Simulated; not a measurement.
# Al3GaN4: energy over two strains

A grid of calculations on Al3GaN4 (P-43m, No. 215; 8 atoms in the cell), to see where the energy is lowest and how it rises around there.

Program: an electronic-structure code. Level of theory: DFT PBE, scalar-relativistic, plane waves, PAW. These are calculated values, not measurements.

16 further runs of the same task are left out: 16 set aside as unsound or not needed.

## (1) Starting point

The structure is cubic, space group P-43m (No. 215). The conventional cell has a = 4.401 Å, b = 4.401 Å, c = 4.401 Å, α = 90.00°, β = 90.00°, γ = 90.00°. Al (site symmetry -42m) is surrounded by 4 N at 1.89 Å. Ga (site symmetry -43m) has 4 N at 1.95 Å as nearest neighbours. N (site symmetry 3m) is surrounded by 3 Al at 1.89 Å and 1 Ga at 1.95 Å.

As a file:

```cif
data_structure
_symmetry_space_group_name_H-M 'P-43m'
_symmetry_Int_Tables_number 215
_cell_length_a 4.4014
_cell_length_b 4.4014
_cell_length_c 4.4014
_cell_angle_alpha 90.000
_cell_angle_beta 90.000
_cell_angle_gamma 90.000
_cell_volume 85.27
loop_
_atom_site_label
_atom_site_type_symbol
_atom_site_symmetry_multiplicity
_atom_site_Wyckoff_symbol
_atom_site_fract_x
_atom_site_fract_y
_atom_site_fract_z
_atom_site_occupancy
Al1 Al 3 c 0.50000 0.50000 0.00000 1
Ga1 Ga 1 a 0.00000 0.00000 0.00000 1
N1 N 4 e 0.74416 0.74416 0.25584 1
```

Source of the structure: the Materials Project (structure only).

## (2) Quick check of gap, pressure and forces

The input, input.yaml:

```yaml
crystal:
  lattice:
    - [4.40143853, 0.0, 0.0]
    - [0.0, 4.40143853, 0.0]
    - [0.0, 0.0, 4.40143853]
  atoms:
    - { symbol: Al, position: [0.5, 0.5, 0.0] }
    - { symbol: Al, position: [0.5, 0.0, 0.5] }
    - { symbol: Al, position: [0.0, 0.5, 0.5] }
    - { symbol: Ga, position: [0.0, 0.0, 0.0] }
    - { symbol: "N", position: [0.74416343, 0.74416343, 0.25583657] }
    - { symbol: "N", position: [0.74416343, 0.25583657, 0.74416343] }
    - { symbol: "N", position: [0.25583657, 0.74416343, 0.74416343] }
    - { symbol: "N", position: [0.25583657, 0.25583657, 0.25583657] }
basis:
  ecutwfc: 520.0
kpoints:
  mp_grid: { grid: [4, 4, 4] }
hamiltonian:
  xc: pbe
scf:
  occupations: { method: gaussian, width: 0.1 }
output:
  forces: true
  stress: true
  eigenvalues: true
```

Launch:

```bash
$ dft run input.yaml --threads 2 --pin off --max-ram 4096MiB --backend cpu --events-out ev --progress --plain --runs-dir out
```

Log, cut to the lines that bear on the results:

```text
[...]
SCF converged after 6 iterations
Free energy (F): -6940.518609 eV
[...]
E sigma→0 (E₀):  -6940.518609 eV
Fermi energy:    9.388866 eV
[...]
--- Forces (eV/Å), atoms counted from 1 ---
  atom   1  Al    -0.00000000    -0.00000000    -0.00000000
  atom   2  Al    -0.00000000    -0.00000000     0.00000000
  atom   3  Al    -0.00000000     0.00000000    -0.00000000
  atom   4  Ga    -0.00000000     0.00000000     0.00000000
  atom   5  N     -0.01207409    -0.01207409     0.01207409
  atom   6  N     -0.01207409     0.01207409    -0.01207409
  atom   7  N      0.01207409    -0.01207409    -0.01207409
  atom   8  N      0.01207409     0.01207409     0.01207409
[...]
--- Stress (GPa, compression-positive) ---
        4.981171      -0.000000       0.000000
        0.000000       4.981171      -0.000000
        0.000000      -0.000000       4.981171
  P = ⅓ Tr σ = 4.9812 GPa (49.812 kbar)
--- Band table (eV; the first three rows and the last of 10) ---
  k-point 0: bands = ["-7.5221", "-5.8072", "-5.8072", "-5.8072", "-5.0370", "-5.0370", "-4.0693", "-4.0693", "-4.0693", "1.9433", "2.8143", "2.8143", "5.6837", "5.6837", "5.6837", "5.6922", "5.6922", "5.6922", "7.6603", "7.6603", "7.6603", "11.1174", "11.1174", "11.1174", "11.1692", [...]
[...]
```

Run time: 3.1 s. Hardware: 2 threads of Intel Xeon at 2.50GHz (Skylake/Cascade Lake), shared host; peak memory 0.36 GiB.

The probe gives pressure 5.0 GPa, largest force 0.02 eV/Å, gap on this mesh 3.46 eV. By this gap the next run takes a mesh of 6×6×6 and a smearing of 0.02 eV.

## (3) The relaxation

Edit input.yaml of step 2 so:

```diff
@@ -17,3 +17,3 @@
 kpoints:
-  mp_grid: { grid: [4, 4, 4] }
+  mp_grid: { grid: [6, 6, 6] }
 hamiltonian:
@@ -21,3 +21,3 @@
 scf:
-  occupations: { method: gaussian, width: 0.1 }
+  occupations: { method: gaussian, width: 0.02 }
 output:
@@ -26 +26,6 @@
   eigenvalues: true
+relax:
+  adjacent_minimum: "off"
+  f_tol: 0.005
+  max_steps: 80
+  cell: { stress_tol: 0.05 }
```

Launch:

```bash
$ dft run input.yaml --threads 2 --pin off --max-ram 4096MiB --backend cpu --events-out ev --progress --plain --runs-dir out
```

Log:

```text
Warning: RAYON_NUM_THREADS=2 ignored (pool sized by the plan → 2); use --threads N
Engine: dft, x86_64-unknown-linux-gnu
Pseudopotentials: kind: paw
Pseudopotential: Al, paw, valence charge 3, recommended cutoff 420 eV (normal), Al.paw
Pseudopotential: Ga, paw, valence charge 13, recommended cutoff 420 eV (normal), Ga.paw
Pseudopotential: N, paw, valence charge 5, recommended cutoff 420 eV (normal), N.paw
Functional definition: PBE
  parameter kappa = 0.804
  parameter beta = 0.06672455060314922
  exchange = pbe_x(kappa = kappa, mu = beta*pi^2/3)
  correlation = pbe_c(beta = beta)
Crystal: 8 atoms, lattice volume = 85.268 Å³
Basis set: ecut = 520 eV, 2301 PW (Γ), exchange–correlation on 72×72×72 points (8 copies of the dense FFT grid, shifted against one another)
Bands: 29, of which v1, the nominal top of the filled ones, is band 21 counted from 1 (20 counted from 0)
Symmetry: 24 space group operations
Space group: P-43m (ITA 215), of the structure as read, at distance tolerance 4.4e-5 Å
k-points: 20 of 216 (time reversal used)
Non-local potential: Al, projectors of the file, l = 0: 2, l = 1: 2, l = 2: 1
Non-local potential: Ga, projectors of the file, l = 0: 2, l = 1: 2, l = 2: 3, l = 3: 1
Non-local potential: N, projectors of the file, l = 0: 2, l = 1: 2, l = 2: 1
PAW form: soft (Blöchl's): semilocal exchange-correlation on the pseudo side does not see the compensation charge
PAW one-centre angular grid: Al, 110 points (default); XC on 64 Gauss nodes
PAW one-centre angular grid: Ga, 590 points (default); XC on 64 Gauss nodes
PAW one-centre angular grid: N, 110 points (default); XC on 64 Gauss nodes
Initial density: superposition of atomic densities (neutral atoms: chi_scale 0, normalization atom), corrected by the library's trained network
Initial wavefunctions: pseudopotential atomic-orbital guess
Functional: x = pbe(κ = 0.804, μ = 0.2195149727645171), c = pbe(β = 0.06672455060314922)
SCF iter   1: F=—  HF=-6940.519283 eV  |F-HF|=—  |Δ(HF+E_count)|=         —  Δρ=1.17e-3  dr2=7.66e-4  ethr=1.77e-3  ⟨swp⟩=7.7  Hψ=2905  notcnv=0
preconditioner: auto → Resta (q_TF=auto, 2.425 Å⁻¹)  ε∞=4.1  [insulator: Δε(μ)=3.459 eV  Ē_g=14.783 eV  σ=0.020 eV  W_gap=1.00  n_scr=18 (ndim 8)  ℏωp=26.1 eV  f_vac=0.000  D(μ)=0.00/eV (n_scr^D=0)  ε∞_Penn≈4.1]
SCF iter   2: F=—  HF=-6940.519521 eV  |F-HF|=—  |Δ(HF+E_count)|=   2.37e-4  Δρ=5.50e-4  dr2=1.64e-4  ethr=1.82e-6  ⟨swp⟩=2.0  Hψ=1143  notcnv=0  defer=10
SCF iter   3: F=—  HF=-6940.519622 eV  |F-HF|=—  |Δ(HF+E_count)|=   1.02e-4  Δρ=1.46e-4  dr2=1.28e-5  ethr=3.91e-7  ⟨swp⟩=2.1  Hψ=765  notcnv=0  defer=10
SCF iter   4: F=—  HF=-6940.519629 eV  |F-HF|=—  |Δ(HF+E_count)|=   6.47e-6  Δρ=4.08e-5  dr2=9.53e-7  ethr=3.06e-8  ⟨swp⟩=2.0  Hψ=774  notcnv=0  defer=10
SCF iter   5: F=—  HF=-6940.519629 eV  |F-HF|=—  |Δ(HF+E_count)|=   3.71e-7  Δρ=1.32e-5  dr2=1.30e-7  ethr=2.27e-9  ⟨swp⟩=2.0  Hψ=912  notcnv=0  defer=10
SCF iter   6: F=-6940.519629 eV  HF=-6940.519629 eV  |F-HF|=1.45e-8  |Δ(HF+E_count)|=   2.49e-8  Δρ=4.39e-6  dr2=7.29e-9  ethr=2.38e-10  ⟨swp⟩=8.2  Hψ=2477  notcnv=0
SCF 1 converged in 6 iterations: F = -6940.519629 eV  dr2 = 7.29e-9
relax step   1: F+E_penalty+E_count = -6940.51962917 eV  Δ(F+E_penalty+E_count) = +0.000e0 eV  max|allowed force component| = 1.210e-2 eV/Å  Δτ_max = 0.0000 Å  P = +4.986 GPa  Ω = 85.268 Å³  (6 SCF iters, dr2 threshold 1.00e-7 eV, accepted)
Crystal: 8 atoms, lattice volume = 86.398 Å³
Basis set: ecut = 520 eV, 2325 PW (Γ), exchange–correlation on 72×72×72 points (8 copies of the dense FFT grid, shifted against one another)
Initial density: handed on by an earlier stage of this run
Initial wavefunctions: those handed on with the density
iter 1 solved again at ethr=1.98e-5 eV; its pass at ethr=3.10e-3 eV (dr2=8.30e-3 eV) is discarded
SCF iter   1: F=—  HF=-6940.547658 eV  |F-HF|=—  |Δ(HF+E_count)|=         —  Δρ=2.93e-3  dr2=8.43e-3  ethr=1.98e-5  ⟨swp⟩=1.3  Hψ=2615  notcnv=0
preconditioner: auto → Resta (q_TF=auto, 2.419 Å⁻¹)  ε∞=4.1  [insulator: Δε(μ)=3.382 eV  Ē_g=14.670 eV  σ=0.020 eV  W_gap=1.00  n_scr=18 (ndim 8)  ℏωp=25.9 eV  f_vac=0.000  D(μ)=0.00/eV (n_scr^D=0)  ε∞_Penn≈4.1]
SCF iter   2: F=—  HF=-6940.545273 eV  |F-HF|=—  |Δ(HF+E_count)|=   2.38e-3  Δρ=6.33e-4  dr2=2.95e-4  ethr=1.98e-5  ⟨swp⟩=2.0  Hψ=966  notcnv=0
SCF iter   3: F=—  HF=-6940.545244 eV  |F-HF|=—  |Δ(HF+E_count)|=   2.84e-5  Δρ=3.54e-4  dr2=8.77e-5  ethr=7.02e-7  ⟨swp⟩=1.0  Hψ=580  notcnv=0
SCF iter   4: F=—  HF=-6940.545258 eV  |F-HF|=—  |Δ(HF+E_count)|=   1.38e-5  Δρ=4.53e-5  dr2=1.48e-6  ethr=2.09e-7  ⟨swp⟩=2.1  Hψ=998  notcnv=0
SCF iter   5: F=-6940.545260 eV  HF=-6940.545260 eV  |F-HF|=3.30e-7  |Δ(HF+E_count)|=   1.76e-6  Δρ=1.57e-5  dr2=1.40e-7  ethr=1.90e-9  ⟨swp⟩=5.7  Hψ=2513  notcnv=0
SCF 2 converged in 5 iterations: F = -6940.545260 eV  dr2 = 1.40e-7
relax step   2: F+E_penalty+E_count = -6940.54525972 eV  Δ(F+E_penalty+E_count) = -2.563e-2 eV  max|allowed force component| = 4.564e-3 eV/Å  Δτ_max = 0.0012 Å  P = +2.322 GPa  Ω = 86.398 Å³  energy of the carried Pulay correction = -7.068e-5 eV  (5 SCF iters, dr2 threshold 8.00e-7 eV, accepted)
Crystal: 8 atoms, lattice volume = 87.406 Å³
Basis set: ecut = 520 eV, 2373 PW (Γ), exchange–correlation on 72×72×72 points (8 copies of the dense FFT grid, shifted against one another)
iter 1 solved again at ethr=1.50e-5 eV; its pass at ethr=3.10e-3 eV (dr2=6.31e-3 eV) is discarded
SCF iter   1: F=—  HF=-6940.554542 eV  |F-HF|=—  |Δ(HF+E_count)|=         —  Δρ=2.52e-3  dr2=6.41e-3  ethr=1.50e-5  ⟨swp⟩=1.4  Hψ=2690  notcnv=0
preconditioner: auto → Resta (q_TF=auto, 2.415 Å⁻¹)  ε∞=4.1  [insulator: Δε(μ)=3.291 eV  Ē_g=14.585 eV  σ=0.020 eV  W_gap=1.00  n_scr=18 (ndim 8)  ℏωp=25.7 eV  f_vac=0.000  D(μ)=0.00/eV (n_scr^D=0)  ε∞_Penn≈4.1]
SCF iter   2: F=—  HF=-6940.552728 eV  |F-HF|=—  |Δ(HF+E_count)|=   1.81e-3  Δρ=5.65e-4  dr2=2.36e-4  ethr=1.50e-5  ⟨swp⟩=2.0  Hψ=958  notcnv=0
SCF iter   3: F=—  HF=-6940.552702 eV  |F-HF|=—  |Δ(HF+E_count)|=   2.62e-5  Δρ=3.12e-4  dr2=7.02e-5  ethr=5.62e-7  ⟨swp⟩=1.0  Hψ=580  notcnv=0
SCF iter   4: F=—  HF=-6940.552713 eV  |F-HF|=—  |Δ(HF+E_count)|=   1.18e-5  Δρ=6.37e-5  dr2=2.15e-6  ethr=1.67e-7  ⟨swp⟩=3.0  Hψ=1042  notcnv=0
SCF iter   5: F=-6940.552713 eV  HF=-6940.552713 eV  |F-HF|=5.47e-7  |Δ(HF+E_count)|=   5.60e-8  Δρ=2.73e-5  dr2=5.87e-7  ethr=1.90e-9  ⟨swp⟩=6.2  Hψ=2599  notcnv=0
SCF 3 converged in 5 iterations: F = -6940.552713 eV  dr2 = 5.87e-7
relax step   3: F+E_penalty+E_count = -6940.55271294 eV  Δ(F+E_penalty+E_count) = -7.453e-3 eV  max|allowed force component| = 1.974e-3 eV/Å  Δτ_max = 0.0002 Å  P = +0.084 GPa  Ω = 87.406 Å³  energy of the carried Pulay correction = -1.330e-4 eV  (5 SCF iters, dr2 threshold 8.00e-7 eV, accepted)
Crystal: 8 atoms, lattice volume = 87.445 Å³
iter 1 solved again at ethr=2.25e-8 eV; its pass at ethr=3.10e-3 eV (dr2=9.44e-6 eV) is discarded
SCF iter   1: F=—  HF=-6940.552726 eV  |F-HF|=—  |Δ(HF+E_count)|=         —  Δρ=9.54e-5  dr2=9.63e-6  ethr=2.25e-8  ⟨swp⟩=1.1  Hψ=2485  notcnv=0
preconditioner: auto → Resta (q_TF=auto, 2.414 Å⁻¹)  ε∞=4.1  [insulator: Δε(μ)=3.305 eV  Ē_g=14.592 eV  σ=0.020 eV  W_gap=1.00  n_scr=18 (ndim 8)  ℏωp=25.7 eV  f_vac=0.000  D(μ)=0.00/eV (n_scr^D=0)  ε∞_Penn≈4.1]
SCF iter   2: F=—  HF=-6940.552723 eV  |F-HF|=—  |Δ(HF+E_count)|=   3.07e-6  Δρ=3.18e-5  dr2=9.33e-7  ethr=2.25e-8  ⟨swp⟩=2.0  Hψ=968  notcnv=0
SCF iter   3: F=—  HF=-6940.552723 eV  |F-HF|=—  |Δ(HF+E_count)|=   1.85e-7  Δρ=1.78e-5  dr2=2.80e-7  ethr=2.22e-9  ⟨swp⟩=2.0  Hψ=989  notcnv=0
SCF iter   4: F=—  HF=-6940.552723 eV  |F-HF|=—  |Δ(HF+E_count)|=   1.64e-7  Δρ=7.07e-6  dr2=3.87e-8  ethr=6.67e-10  ⟨swp⟩=2.3  Hψ=969  notcnv=0
SCF iter   5: F=-6940.552723 eV  HF=-6940.552723 eV  |F-HF|=7.13e-10  |Δ(HF+E_count)|=   3.13e-9  Δρ=1.65e-6  dr2=2.32e-9  ethr=4.19e-11  ⟨swp⟩=4.0  Hψ=1904  notcnv=0
SCF 4 converged in 5 iterations: F = -6940.552723 eV  dr2 = 2.32e-9
relax step   4: F+E_penalty+E_count = -6940.55272296 eV  Δ(F+E_penalty+E_count) = -1.002e-5 eV  max|allowed force component| = 3.784e-4 eV/Å  Δτ_max = 0.0001 Å  P = +0.003 GPa  Ω = 87.445 Å³  energy of the carried Pulay correction = -1.353e-4 eV  (5 SCF iters, dr2 threshold 1.76e-8 eV, accepted)
Initial wavefunctions: pseudopotential atomic-orbital guess (no wavefunctions were taken with the density)
iter 1 solved again at ethr=3.62e-8 eV; its pass at ethr=3.10e-3 eV (dr2=1.52e-5 eV) is discarded
SCF iter   1: F=—  HF=-6940.552814 eV  |F-HF|=—  |Δ(HF+E_count)|=         —  Δρ=6.51e-5  dr2=1.04e-7  ethr=3.62e-8  ⟨swp⟩=3.0  Hψ=4528  notcnv=0
preconditioner: auto → Resta (q_TF=auto, 2.414 Å⁻¹)  ε∞=4.1  [insulator: Δε(μ)=3.306 eV  Ē_g=14.593 eV  σ=0.020 eV  W_gap=1.00  n_scr=18 (ndim 8)  ℏωp=25.7 eV  f_vac=0.000  D(μ)=0.00/eV (n_scr^D=0)  ε∞_Penn≈4.1]
SCF iter   2: F=—  HF=-6940.552837 eV  |F-HF|=—  |Δ(HF+E_count)|=   2.33e-5  Δρ=3.37e-5  dr2=4.77e-8  ethr=2.47e-10  ⟨swp⟩=2.0  Hψ=1000  notcnv=0
SCF iter   3: F=—  HF=-6940.552846 eV  |F-HF|=—  |Δ(HF+E_count)|=   8.86e-6  Δρ=5.10e-6  dr2=1.12e-9  ethr=1.14e-10  ⟨swp⟩=2.0  Hψ=788  notcnv=0
SCF iter   4: F=—  HF=-6940.552846 eV  |F-HF|=—  |Δ(HF+E_count)|=   2.01e-7  Δρ=9.26e-7  dr2=9.48e-11  ethr=2.67e-12  ⟨swp⟩=2.0  Hψ=1000  notcnv=0
SCF iter   5: F=-6940.552846 eV  HF=-6940.552846 eV  |F-HF|=1.55e-11  |Δ(HF+E_count)|=   6.44e-9  Δρ=1.86e-7  dr2=1.63e-11  ethr=1.00e-12  ⟨swp⟩=5.1  Hψ=2053  notcnv=0
SCF 5 converged in 5 iterations: F = -6940.552846 eV  dr2 = 1.63e-11
relax step   5: F+E_penalty+E_count = -6940.55284599 eV  Δ(F+E_penalty+E_count) = -1.230e-4 eV  max|allowed force component| = 3.798e-4 eV/Å  Δτ_max = 0.0000 Å  P = +0.003 GPa  Ω = 87.445 Å³  stress off target by 2.89e-3 GPa  SCF on the basis re-selected at this cell (its energy is not comparable with the rows above)  (5 SCF iters)
basis re-selected at this cell: Δ(F+E_penalty+E_count) = -1.230e-4 eV, ΔP = -0.000 GPa vs the last step (what re-selecting the basis moved, of the pressure what is left beyond the Pulay correction that the steps carried, after the strain that the cell walked since its last selection, with what the two solves' SCF thresholds leave and, on support functions, any second-order correction that the steps lacked; it is no measure of the basis error at this ecutwfc). This SCF's stress stands 2.89e-3 GPa from its target on what of the cell is left free (relax.cell.stress_tol is 5.00e-2 GPa) and its largest allowed force component is 3.80e-4 eV/Å (relax.f_tol is 5.00e-3 eV/Å): within both
SCF converged after 5 iterations
Free energy (F): -6940.552846 eV
Harris-Foulkes:  -6940.552846 eV  (|F-HF|=1.55e-11)
Internal energy: -6940.552846 eV  (E = F + TS)
E sigma→0 (E₀):  -6940.552846 eV
Fermi energy:    9.022669 eV
--- Per-component energies (eV) ---
  E_band       = 17.110416
  E_kinetic    = 720.881664
  E_local      = -3086.636887  (includes V_loc(G=0)·N_el)
  E_nonlocal   = 640.910632
  E_hartree    = 1352.842273
  E_xc         = -432.923694
  E_vxc        = -456.220568  (∫ρ·V_xc dr)
  E_paw        = -3905.824919  (= ΣΔE_a)
  E_vpaw       = -507.508925  (= ΣTr[D̂ρ^β])
  E_aug_tail   = 0.000029  (compensation charges beyond the density's cutoff)
  E_ewald      = -2229.801943
  E_smearing   = -0.000000  (= −TS)
  E_closure    = 0.000000  (closes the sum)
  Σ components = -6940.552846   (vs F -6940.552846, Δ=0.00e0)
--- Forces (eV/Å), atoms counted from 1 ---
  atom   1  Al     0.00000000     0.00000000    -0.00000000
  atom   2  Al    -0.00000000     0.00000000    -0.00000000
  atom   3  Al     0.00000000     0.00000000    -0.00000000
  atom   4  Ga    -0.00000000     0.00000000    -0.00000000
  atom   5  N      0.00037980     0.00037980    -0.00037980
  atom   6  N      0.00037980    -0.00037980     0.00037980
  atom   7  N     -0.00037980     0.00037980     0.00037980
  atom   8  N     -0.00037980    -0.00037980    -0.00037980
  max |Σ_I F_I| component: 5.50e-17 eV/Å
--- Stress (GPa, compression-positive) ---
        0.002891       0.000000      -0.000000
        0.000000       0.002891       0.000000
       -0.000000       0.000000       0.002891
  P = ⅓ Tr σ = 0.0029 GPa (0.029 kbar)
--- Band table (eV; the first three rows and the last of 20) ---
  k-point 0: bands = ["-7.6525", "-6.0559", "-6.0559", "-6.0559", "-5.3511", "-5.3511", "-4.3634", "-4.3634", "-4.3634", "1.7492", "2.5921", "2.5921", "5.4362", "5.4362", "5.4362", "5.4391", "5.4391", "5.4391", "7.3698", "7.3698", "7.3698", "10.6754", "10.8091", "10.8091", "10.8091", "14.2515", "15.9483", "15.9483", "19.1165"]
  k-point 1: bands = ["-7.5306", "-6.1007", "-6.0627", "-6.0627", "-5.3499", "-5.3469", "-4.5711", "-4.3392", "-4.3392", "1.9612", "2.7196", "2.8158", "5.1153", "5.1732", "5.1732", "5.1893", "5.5462", "5.5462", "6.7577", "7.2283", "7.2283", "11.0986", "11.3878", "11.3878", "11.4144", "14.6299", "16.2230", "16.3817", "18.6523"]
  k-point 2: bands = ["-7.1920", "-6.2846", "-6.0760", "-6.0760", "-5.3476", "-5.3349", "-4.9677", "-4.2906", "-4.2906", "2.4558", "3.0714", "3.4403", "4.4066", "4.6099", "4.7341", "4.7341", "5.6364", "5.8508", "5.8508", "6.8443", "6.8443", "12.0548", "12.5224", "12.6650", "12.6650", "15.3605", "16.9243", "17.4454", "17.8329"]
  k-point 19: bands = ["-6.3718", "-6.3718", "-6.3718", "-5.7916", "-5.3190", "-5.3190", "-4.6169", "-4.6169", "-4.6169", "0.9236", "1.5337", "1.5337", "1.5337", "6.6559", "6.6559", "6.6559", "6.7689", "6.7689", "7.0138", "7.0138", "7.0138", "12.6969", "14.1962", "14.1962", "14.1962", "16.7320", "16.8952", "16.8952", "16.8952"]
--- Relaxed structure (4 steps of the walk, 4 accepted, 1 SCFs on fresh bases) ---
  F+E_penalty+E_count = -6940.55284599 eV   max|allowed force component| = 3.798e-4 eV/Å   (the final SCF, on the basis selected at the relaxed cell)
  cell:  # Å, volume = 87.4448 Å³
    - [4.438585693635871, -7.703719777548943e-34, 1.6049416203226963e-33]
    - [-7.703719777548943e-34, 4.438585693635871, -4.140749380432557e-33]
    - [1.861732279574328e-33, -4.012354050806741e-33, 4.438585693635871]
  atoms:
    - { symbol: Al, position: [0.5, 0.5, -1.924445704469035e-21] }
    - { symbol: Al, position: [0.5, 5.773337113407132e-21, 0.5] }
    - { symbol: Al, position: [-1.193156336770802e-20, 0.5, 0.5] }
    - { symbol: Ga, position: [-1.193156336770799e-20, 5.773337113407141e-21, -1.924445704468991e-21] }
    - { symbol: N, position: [0.7440500564835559, 0.7440500564835559, 0.2559499435164441] }
    - { symbol: N, position: [0.7440500564835559, 0.2559499435164441, 0.7440500564835559] }
    - { symbol: N, position: [0.2559499435164441, 0.7440500564835559, 0.7440500564835559] }
    - { symbol: N, position: [0.2559499435164441, 0.2559499435164441, 0.2559499435164441] }
```

It took 29 s on 2 threads of Intel Xeon at 2.50GHz (Skylake/Cascade Lake), shared host; peak memory 0.41 GiB.

The steps of the relaxation:

| step | E - E(step 1) (eV/cell) | largest force component (eV/Å) | pressure (GPa) | volume (Å³) |
| --- | --- | --- | --- | --- |
| 1 | 0.0000 | 0.0121 | 4.99 | 85.27 |
| 2 | -0.0256 | 0.0046 | 2.32 | 86.40 |
| 3 | -0.0331 | 0.0020 | 0.08 | 87.41 |
| 4 | -0.0331 | 0.0004 | 0.00 | 87.44 |
| 5 | -0.0332 | 0.0004 | 0.00 | 87.44 |

Step 1 is the start. Step 5 repeats the geometry before it on a plane-wave basis chosen anew for that cell, so its energy need not be comparable with the rows above.

|  | before | after | change |
| --- | --- | --- | --- |
| a (Å) | 4.401 | 4.439 | +0.8 % |
| b (Å) | 4.401 | 4.439 | +0.8 % |
| c (Å) | 4.401 | 4.439 | +0.8 % |
| volume (Å³/atom) | 10.66 | 10.93 | +2.6 % |
| shortest distance (Å) | 1.892 | 1.907 | +0.8 % |
| space group (0.01 Å) | P-43m | P-43m | same |

The run keeps the 24 symmetry operations of the start, so it could not have lowered the symmetry.

(Part 1 of 3 ends here.)
